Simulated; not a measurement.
# GeH₅PS: a spread of methods and bases, part 2 of 2

Gaussian basis; the settings change from run to run.

## Step 7: CAM-B3LYP/aug-cc-pVDZ

Options: atoms shaken by 0.15 Å, D4 dispersion.

Contents of in.yaml:

```yaml
crystal:
  periodic: [false, false, false]
  atoms:
    - {symbol: P, position_ang: [-0.240716, 0.552764, -1.788413]}
    - {symbol: Ge, position_ang: [0.781771, -0.269099, 0.524913]}
    - {symbol: S, position_ang: [-0.357038, -1.481006, 1.437701]}
    - {symbol: H, position_ang: [-0.548300, -0.565077, -1.911391]}
    - {symbol: H, position_ang: [-1.711592, 0.839713, -0.898276]}
    - {symbol: H, position_ang: [0.842155, 1.530018, 1.087936]}
    - {symbol: H, position_ang: [2.250524, -0.704751, -0.239979]}
    - {symbol: H, position_ang: [-1.652652, -0.456233, 1.562298]}
basis:
  gaussian: {orbitals: aug-cc-pVDZ}
hamiltonian: {xc: {name: CAM-B3LYP}, dispersion: d4}
output: {forces: true}
```

On the command line:

```bash
$ dft run in.yaml --threads 2 --pin off --events-out ev --progress --plain --max-ram 4352MiB
```

The program printed, cut to the lines that bear on the results:

```text
Functional definition: CAM-B3LYP
  name "CAM-B3LYP"
  cite "Yanai, Tew & Handy, Chem. Phys. Lett. 393, 51 (2004) doi:10.1016/j.cplett.2004.06.011"
  cite "Iikura, Tsuneda, Yanai & Hirao, J. Chem. Phys. 115, 3540 (2001) doi:10.1063/1.1383587"
  cite "Becke, Phys. Rev. A 38, 3098 (1988) doi:10.1103/PhysRevA.38.3098"
  cite "Lee, Yang & Parr, Phys. Rev. B 37, 785 (1988) doi:10.1103/PhysRevB.37.785"
  cite "Vosko, Wilk & Nusair, Can. J. Phys. 58, 1200 (1980) doi:10.1139/p80-159"
[...]
  # Exact exchange under (alpha + beta erf(omega r))/r, Becke's under what is left of 1/r.
[...]
1388 factors; integrals over basis functions are off by at most 1.2e-3 eV
578 factors; integrals over basis functions are off by at most 1.2e-5 eV
[...]
mean field -76721.91628058 eV, -2819.4784193285 hartree, gradient 5.4e-5 eV, S^2 0.000000; 0 other end points of the search recorded, 0 dependent functions left out
[...]
reference -76721.91644488 eV, -2819.4784253666 hartree; 34, 34 occupied and 101, 101 virtual orbitals, 1388 factors
Total energy: -76722.10885261 eV, -2819.4854962201 hartree
Atom 0 at    -0.240716     0.552764    -1.788413 Å, force     0.668283     9.814488     4.586284 eV/Å
Atom 1 at     0.781771    -0.269099     0.524913 Å, force     6.095185     9.545985    -7.090062 eV/Å
Atom 2 at    -0.357038    -1.481006     1.437701 Å, force    -7.956066    -3.786848     4.853692 eV/Å
Atom 3 at    -0.548300    -0.565077    -1.911391 Å, force    -2.948045   -10.220780    -1.562146 eV/Å
Atom 4 at    -1.711592     0.839713    -0.898276 Å, force     2.558150    -0.413564    -1.681381 eV/Å
Atom 5 at     0.842155     1.530018     1.087936 Å, force     0.221773    -2.773320    -0.308590 eV/Å
Atom 6 at     2.250524    -0.704751    -0.239979 Å, force    -1.672242     0.115805     1.582254 eV/Å
Atom 7 at    -1.652652    -0.456233     1.562298 Å, force     3.032961    -2.281766    -0.380051 eV/Å
Dipole moment:    -0.076445    -0.321609     0.366266 e Å
```

Wall time 7 s (2 threads of Arm Neoverse V1, shared host); peak memory 0.45 GiB.

Largest force 13.362 eV/Å, dipole 2.37 D.

## Step 8: HF/cc-pVTZ

Set apart from the defaults: multiplicity 3, atoms shaken by 0.15 Å, high accuracy.

Contents of in.yaml:

```yaml
crystal:
  periodic: [false, false, false]
  atoms:
    - {symbol: P, position_ang: [-0.082950, 1.156471, -1.534150]}
    - {symbol: Ge, position_ang: [0.688981, 0.111138, 0.272499]}
    - {symbol: S, position_ang: [-0.383264, -1.513858, 1.574666]}
    - {symbol: H, position_ang: [-0.666349, -0.534925, -1.646295]}
    - {symbol: H, position_ang: [-1.145555, 0.840146, -0.829376]}
    - {symbol: H, position_ang: [0.858346, 1.339247, 1.018264]}
    - {symbol: H, position_ang: [2.372574, -0.421405, -0.035469]}
    - {symbol: H, position_ang: [-1.199114, -0.739786, 1.484051]}
basis:
  gaussian: {orbitals: cc-pVTZ}
magnetization: {spin_polarized: true, initial_magnetization: 2}
hamiltonian: {xc: {name: HF}}
accuracy: high
output: {forces: true}
```

Launched as before.

The program printed, cut to the lines that bear on the results:

```text
Functional definition: HF
  name "HF"
  cite "Fock, Z. Phys. 61, 126 (1930) doi:10.1007/BF01340294"
  parent pbe
[...]
3114 factors; integrals over basis functions are off by at most 4.4e-9 eV
[...]
mean field -76637.58027968 eV, -2816.3791284604 hartree, gradient 2.4e-8 eV, S^2 2.024825; 5 other end points of the search recorded, 0 dependent functions left out
[...]
reference -76637.58027968 eV, -2816.3791284604 hartree; 35, 33 occupied and 146, 148 virtual orbitals, 3114 factors
Total energy: -76637.58027968 eV, -2816.3791284604 hartree
Atom 0 at    -0.082950     1.156471    -1.534150 Å, force     2.653583     4.626738    -1.923114 eV/Å
Atom 1 at     0.688981     0.111138     0.272499 Å, force     4.735812    -3.978607     0.191016 eV/Å
Atom 2 at    -0.383264    -1.513858     1.574666 Å, force     7.953250    -5.168653    -0.702213 eV/Å
Atom 3 at    -0.666349    -0.534925    -1.646295 Å, force    -1.264551    -4.111718    -0.195535 eV/Å
Atom 4 at    -1.145555     0.840146    -0.829376 Å, force    -3.382106     0.157863     0.722068 eV/Å
Atom 5 at     0.858346     1.339247     1.018264 Å, force    -0.066039     1.554688     1.448950 eV/Å
Atom 6 at     2.372574    -0.421405    -0.035469 Å, force    -2.562502     0.531304     0.594768 eV/Å
Atom 7 at    -1.199114    -0.739786     1.484051 Å, force    -8.067447     6.388385    -0.135939 eV/Å
Dipole moment:    -0.231617     0.188195    -0.030549 e Å
```

It took 76 s on 2 threads of Arm Neoverse V1, shared host; peak memory 1.1 GiB.

Largest force 10.291 eV/Å, dipole 1.44 D, ⟨S²⟩ 2.025.

## Step 9: wB97/6-31G*

Options: multiplicity 3, restricted open-shell orbitals, the search for lower states set to full.

Contents of in.yaml:

```yaml
crystal:
  periodic: [false, false, false]
  atoms:
    - {symbol: P, position_ang: [-0.205939, 0.729151, -1.668671]}
    - {symbol: Ge, position_ang: [0.824450, 0.078699, 0.304005]}
    - {symbol: S, position_ang: [-0.316335, -1.424107, 1.489881]}
    - {symbol: H, position_ang: [-0.637213, -0.589081, -1.971775]}
    - {symbol: H, position_ang: [-1.421085, 1.064241, -1.013105]}
    - {symbol: H, position_ang: [1.079787, 1.336547, 1.153739]}
    - {symbol: H, position_ang: [2.152171, -0.623911, -0.015680]}
    - {symbol: H, position_ang: [-1.383735, -0.628539, 1.665905]}
basis:
  gaussian: {orbitals: "6-31G*"}
magnetization: {spin_polarized: false, initial_magnetization: 2}
hamiltonian: {xc: {name: wB97}}
scf: {lower_state_search: full}
output: {forces: true}
```

Same command.

The program printed, cut to the lines that bear on the results:

```text
Functional definition: wB97
  name "wB97"
  cite "Chai & Head-Gordon, J. Chem. Phys. 128, 084106 (2008) doi:10.1063/1.2834918"
  cite "Becke, J. Chem. Phys. 107, 8554 (1997) doi:10.1063/1.475007"
[...]
  # The coefficients of nought are those of the uniform gas.
[...]
      + integral(e_c_pw_opposite_spin*poly(b97_u_opposite, 1, cos1, cos2, cos3, cos4))
1011 factors; their error is unknown
290 factors; integrals over basis functions are off by at most 8.6e-6 eV
[...]
mean field -76714.09168058 eV, -2819.1908705825 hartree, gradient 2.6e-5 eV, S^2 2.000000; 9 other end points of the search recorded, 0 dependent functions left out
[...]
reference -76714.09167414 eV, -2819.1908703457 hartree; 35, 33 occupied and 48, 50 virtual orbitals, 1011 factors
Total energy: -76714.09167414 eV, -2819.1908703457 hartree
Atom 0 at    -0.205939     0.729151    -1.668671 Å, force    -1.912422     0.625877    -2.603607 eV/Å
Atom 1 at     0.824450     0.078699     0.304005 Å, force     1.611027    -0.381300     2.346501 eV/Å
Atom 2 at    -0.316335    -1.424107     1.489881 Å, force    -0.693427    -1.124766     0.861473 eV/Å
Atom 3 at    -0.637213    -0.589081    -1.971775 Å, force     0.264217     0.076852    -0.293465 eV/Å
Atom 4 at    -1.421085     1.064241    -1.013105 Å, force     0.165893     0.383350    -0.217057 eV/Å
Atom 5 at     1.079787     1.336547     1.153739 Å, force     0.233365     0.322823    -0.025486 eV/Å
Atom 6 at     2.152171    -0.623911    -0.015680 Å, force     0.198621     0.088347    -0.089013 eV/Å
Atom 7 at    -1.383735    -0.628539     1.665905 Å, force     0.132726     0.008817     0.020654 eV/Å
Dipole moment:    -0.203504     0.335532    -0.329888 e Å
```

Run time: 33 s. Hardware: 2 threads of Arm Neoverse V1, shared host; peak memory 0.3 GiB.

Largest force 3.291 eV/Å, dipole 2.46 D.

## Step 10: HF/def2-SVP

Set apart from the defaults: charge +1, multiplicity 2, high accuracy, the search for lower states set to light.

in.yaml: that of step 9 with these lines changed.

```diff
@@ -12,6 +12,8 @@
 basis:
-  gaussian: {orbitals: "6-31G*"}
-magnetization: {spin_polarized: false, initial_magnetization: 2}
-hamiltonian: {xc: {name: wB97}}
-scf: {lower_state_search: full}
+  gaussian: {orbitals: def2-SVP}
+total_charge: 1
+magnetization: {spin_polarized: true, initial_magnetization: 1}
+hamiltonian: {xc: {name: HF}}
+accuracy: high
+scf: {lower_state_search: light}
 output: {forces: true}
```

Launched as before.

The program printed, cut to the lines that bear on the results:

```text
Functional definition: HF
  name "HF"
  cite "Fock, Z. Phys. 61, 126 (1930) doi:10.1007/BF01340294"
  parent pbe
[...]
1955 factors; integrals over basis functions are off by at most 4.8e-9 eV
[...]
mean field -76620.78333820 eV, -2815.7618522465 hartree, gradient 4.4e-8 eV, S^2 0.771518; 2 other end points of the search recorded, 0 dependent functions left out
[...]
reference -76620.78333820 eV, -2815.7618522465 hartree; 34, 33 occupied and 59, 60 virtual orbitals, 1955 factors
Total energy: -76620.78333820 eV, -2815.7618522465 hartree
Atom 0 at    -0.205939     0.729151    -1.668671 Å, force    -0.803154    -0.651270     0.376917 eV/Å
Atom 1 at     0.824450     0.078699     0.304005 Å, force     2.332673     1.797568    -1.281481 eV/Å
Atom 2 at    -0.316335    -1.424107     1.489881 Å, force    -0.961883    -0.827898     0.716353 eV/Å
Atom 3 at    -0.637213    -0.589081    -1.971775 Å, force     0.113317     0.196888    -0.286842 eV/Å
Atom 4 at    -1.421085     1.064241    -1.013105 Å, force     0.117874     0.201303    -0.248668 eV/Å
Atom 5 at     1.079787     1.336547     1.153739 Å, force    -0.326890    -0.450413     0.234402 eV/Å
Atom 6 at     2.152171    -0.623911    -0.015680 Å, force    -0.332009    -0.131166     0.259318 eV/Å
Atom 7 at    -1.383735    -0.628539     1.665905 Å, force    -0.139928    -0.135010     0.230001 eV/Å
Dipole moment:    -0.522691    -0.332528     0.549543 e Å
```

It took 8 s on 2 threads of Arm Neoverse V1, shared host; peak memory 0.42 GiB.

Largest force 3.212 eV/Å, ⟨S²⟩ 0.772.

## Step 11: The runs in one table

| level | charge | multiplicity | geometry | functions | energy (eV) | time |
| --- | --- | --- | --- | --- | --- | --- |
| BHLYP/def2-SVPD | 0 | 1 | relaxed | 129 | -76710.628 | 2.8 s |
| B97M-V/def2-SVP | 0 | 1 | relaxed | 93 | -76695.620 | 7 s |
| SPW92/cc-pVDZ | 0 | 1 | shaken | 88 | -76559.665 | 1 s |
| PBE0/cc-pVTZ | 0 | 1 | relaxed | 181 | -76712.102 | 7.5 s |
| PBE-QIDH/def2-mTZVP | 0 | 1 | relaxed | 95 | -76694.871 | 2.7 s |
| CAM-B3LYP/aug-cc-pVDZ | 0 | 1 | shaken | 135 | -76722.109 | 7 s |
| HF/cc-pVTZ | 0 | 3 | shaken | 181 | -76637.580 | 76 s |
| wB97/6-31G* | 0 | 3 | relaxed | 83 | -76714.092 | 33 s |
| HF/def2-SVP | 1 | 2 | relaxed | 93 | -76620.783 | 8 s |

## Step 12: Summary of results

This closing draws on all 2 parts.

| quantity | value |
| --- | --- |
| runs | 9 |
| quickest | SPW92/cc-pVDZ, 1 s |
| slowest | HF/cc-pVTZ, 76 s |
| spread of total energies, same state and geometry | 17.2 eV |
| dipole, same state and geometry | 0.90 to 0.97 D |

**Reading.** Run time spans a factor of 76, from SPW92/cc-pVDZ to HF/cc-pVTZ. The jobs differ in tasks and options as well as level. The totals spread over 17 eV; they can't be compared across methods or bases. At the PBE0-D4/def2-TZVP geometry and in the same state, runs without warnings or point charges leave forces up to 0.31 eV/Å (B97M-V/def2-SVP), against 13.4 eV/Å where the atoms were moved.
